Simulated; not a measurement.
**Excited configurations of Po³⁷⁺**

The task here is to estimate one member of a computed series from the others.

The numbers are computed with a radial shooting solver on a logarithmic mesh, Libxc functionals (Dirac Kohn-Sham, PBE, spin-unpolarised, spherical densities, finite nucleus; open shells are shared between the two j in proportion to 2j + 1), except any that are marked as measured or tabulated.

**The atom as given**

* element: polonium (Z = 84)
* charge: +37
* electrons: 47
* configuration: [Kr] 4d10 4f1
* nuclear rms radius: 5.5628 fm

The outer shells:

Po³⁷⁺
```
[Kr] core
4d [↑↓][↑↓][↑↓][↑↓][↑↓]
4f [↑ ][  ][  ][  ][  ][  ][  ]
```

Set-up of the first run:

Input:

```text
Z 84
configuration [Kr] 4d10 4f1
relativity Dirac
functional pbe,pbe
spin unpolarised
j_filling average
nucleus finite rms 5.5628 fm
c 137.035999084
```

Started as:

```
$ python run_ks.py task.json out
```

This one command runs every case of the session in turn.

Steps of the session up to this table: Ground configuration: [Kr] 4d10 4f1.

One of the session's tables, all rows but one given; the rest of the session is left out.

From the orbitals of this run (lengths in bohr):

```
level     <r>  outermost maximum (interpolated)  90 % within  nodes
3d5/2  0.1559                             0.129        0.241      0
4s1/2       ?                                 ?            ?      ?
4p1/2  0.3462                             0.335        0.498      2
4p3/2  0.3729                             0.362        0.534      2
4d3/2  0.3639                             0.347        0.532      1
4d5/2  0.3714                             0.355        0.542      1
4f5/2  0.3443                             0.294        0.516      0
4f7/2  0.3475                             0.297        0.520      0
```

Estimate the missing values for 4s1/2.

The run gave: <r>: 0.3491; outermost maximum (interpolated): 0.339; 90 % within: 0.496; nodes: 3. In the column «<r>» it lies between 4f7/2 (0.3475) and 4d3/2 (0.3639).

To keep in mind: Spin polarisation and multiplet splitting are left out, so open shells lie too high by an amount that depends on their filling.

Run times: 13 timed runs behind this needed 0.13 to 0.16 s of wall time each (median 0.16 s), on one thread of Arm Neoverse N1. The hosts were shared with other jobs, which can slow a run.
